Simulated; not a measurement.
**Es in [Rn] 5f11 7s2: an all-electron calculation**

Aim: the levels, the sizes of the orbitals and the parts of the energy of neutral einsteinium.

Method: Dirac Kohn-Sham, HCTH/407, spin-unpolarised, spherical densities, finite nucleus; open shells fill j = l - 1/2 first. Code: a radial shooting solver on a logarithmic mesh, Libxc functionals.

**Measured values to compare with.**

From NIST: ionisation energy of Es 6.3684 eV.

The results are compared with them further down.

## Step 1: Starting point

- element: einsteinium (Z = 99)
- charge: 0
- electrons: 99
- configuration: [Rn] 5f11 7s2
- nuclear rms radius: 5.8505 fm

In the logs a row gives level, spin channel, occupation and eigenvalue; Etot, Ekin, Encl (electron-nucleus), Eh (Hartree) and Exc are energies, all in hartree; err is the last residual, it the number of iterations.

## Step 2: The run

The run's settings:

```text
Z 99
configuration [Rn] 5f11 7s2
relativity Dirac
functional hcth_407
spin unpolarised
j_filling energy
nucleus finite rms 5.8505 fm
c 137.035999084
```

What it wrote:

```text
1s1/2   1   2.0000       -5091.75639772
2s1/2   1   2.0000        -979.10816468
2p1/2   1   2.0000        -948.22109005
2p3/2   1   4.0000        -744.35484706
3s1/2   1   2.0000        -252.92598959
3p1/2   1   2.0000        -238.45231625
3p3/2   1   4.0000        -190.55904898
3d3/2   1   4.0000        -167.64264051
3d5/2   1   6.0000        -158.35187913
4s1/2   1   2.0000         -67.10131465
4p1/2   1   2.0000         -60.35620045
4p3/2   1   4.0000         -47.39427172
4d3/2   1   4.0000         -36.69126110
4d5/2   1   6.0000         -34.37242313
4f5/2   1   6.0000         -20.24606806
4f7/2   1   8.0000         -19.60495407
5s1/2   1   2.0000         -15.33254044
5p1/2   1   2.0000         -12.55281335
5p3/2   1   4.0000          -9.21987193
5d3/2   1   4.0000          -5.13719257
5d5/2   1   6.0000          -4.64204795
5f5/2   1   6.0000          -0.21822908
5f7/2   1   5.0000          -0.15170133
6s1/2   1   2.0000          -2.13097913
6p1/2   1   2.0000          -1.30819009
6p3/2   1   4.0000          -0.79920911
7s1/2   1   2.0000          -0.14631208
Etot -33986.284429347164
Ekin 43421.2320385397
Encl -89404.02941726905
Eh 12563.64873649048
Exc -567.1357871083044
err 6.93181048446468e-09
it 16
```

## Step 3: Radial structure

From the orbitals of this run (lengths in bohr):

```
level  occupation  energy (eV)      <r>  outermost maximum (interpolated)  90 % within  nodes
1s1/2           2      -138554  0.01221                           0.00707       0.0228      0
2s1/2           2       -26643  0.05033                            0.0433       0.0801      1
2p1/2           2       -25802  0.04025                            0.0301       0.0689      0
2p3/2           4       -20255  0.05147                            0.0400       0.0838      0
3s1/2           2      -6882.5   0.1315                             0.123        0.195      2
3p1/2           2      -6488.6   0.1228                             0.113        0.187      1
3p3/2           4      -5185.4   0.1429                             0.132        0.214      1
3d3/2           4      -4561.8   0.1227                             0.101        0.191      0
3d5/2           6      -4309.0   0.1284                             0.106        0.198      0
4s1/2           2      -1825.9   0.2838                             0.272        0.407      3
4p1/2           2      -1642.4   0.2807                             0.267        0.407      2
4p3/2           4      -1289.7   0.3191                             0.304        0.460      2
4d3/2           4      -998.42   0.3129                             0.290        0.463      1
4d5/2           6      -935.32   0.3240                             0.301        0.478      1
4f5/2           6      -550.92   0.3070                             0.251        0.472      0
4f7/2           8      -533.48   0.3123                             0.255        0.479      0
5s1/2           2      -417.22   0.5782                             0.554        0.815      4
5p1/2           2      -341.58   0.5957                             0.565        0.847      3
5p3/2           4      -250.89   0.6768                             0.639        0.962      3
5d3/2           4      -139.79   0.7414                             0.677         1.08      2
5d5/2           6      -126.32   0.7693                             0.701         1.12      2
6s1/2           2      -57.987    1.279                              1.16         1.82      5
6p1/2           2      -35.598    1.427                              1.26         2.07      4
6p3/2           4      -21.748    1.712                              1.48         2.50      4
5f5/2           6       -5.938    1.129                             0.837         1.82      1
5f7/2           5       -4.128    1.179                             0.855         1.92      1
7s1/2           2       -3.981    3.974                              3.26         6.01      6
```

Radial density 4πr²ρ:

```
r (bohr)  4πr²ρ (e/bohr)
0.000597           17.98
0.000972           33.28
 0.00157           57.86
 0.00256           93.78
 0.00414           133.7
 0.00674           159.6
  0.0109           152.0
  0.0177           140.4
  0.0287           179.0
  0.0467           184.7
  0.0755           164.3
   0.123           183.0
   0.199           126.5
   0.324           117.9
   0.527           50.67
   0.852           34.41
    1.39           13.75
    2.24           3.204
    3.65          0.7608
    5.90          0.1740
```

Radial Coulomb (F) and exchange (G) integrals, eV:

```
integral        shells   value
      F0  7s1/2, 7s1/2   6.195
      F0  7s1/2, 5f7/2   7.980
      G3  7s1/2, 5f7/2   0.409
      F0  7s1/2, 5f5/2   8.004
      G3  7s1/2, 5f5/2   0.368
      F0  7s1/2, 6p3/2   7.747
      G1  7s1/2, 6p3/2   0.882
      F0  5f7/2, 5f7/2  21.330
      F2  5f7/2, 5f7/2  10.359
      F4  5f7/2, 5f7/2   6.704
```

X-ray form factor f at sin θ/λ (1/Å): 0.05: 97.45, 0.15: 89.32, 0.25: 79.75, 0.4: 66.71, 0.6: 54.13, 1: 38.84, 1.5: 27.57.

## Step 4: What came out

| quantity | value |
| --- | --- |
| total energy | -33986.2844 hartree |
| exchange-correlation share of it | 1.67 % |
| −T/E | 1.2776 |
| highest occupied level | 7s1/2, -3.981 eV |
| most extended occupied level | 7s1/2, <r> = 3.97 bohr |
| radius at density 0.001 e/bohr³ | 5.03 bohr |
| maxima of the radial density | 4 |
| ionisation energy, NIST | 6.368 (exp.) eV |

The radial density shows 4 maxima for 7 occupied principal shells; where shells overlap, one shows as a shoulder or not at all. −T/E is 1.278: with relativity the kinetic term as defined here no longer equals −E. The top level binds by 3.981 eV, 63 % of the NIST ionisation energy of 6.368 eV; the potential of a semilocal functional falls off too fast, so its top eigenvalue is too shallow. Spin polarisation and multiplet splitting are left out.

Cost: the run behind this took 0.23 s of wall time on one thread (processor not recorded).
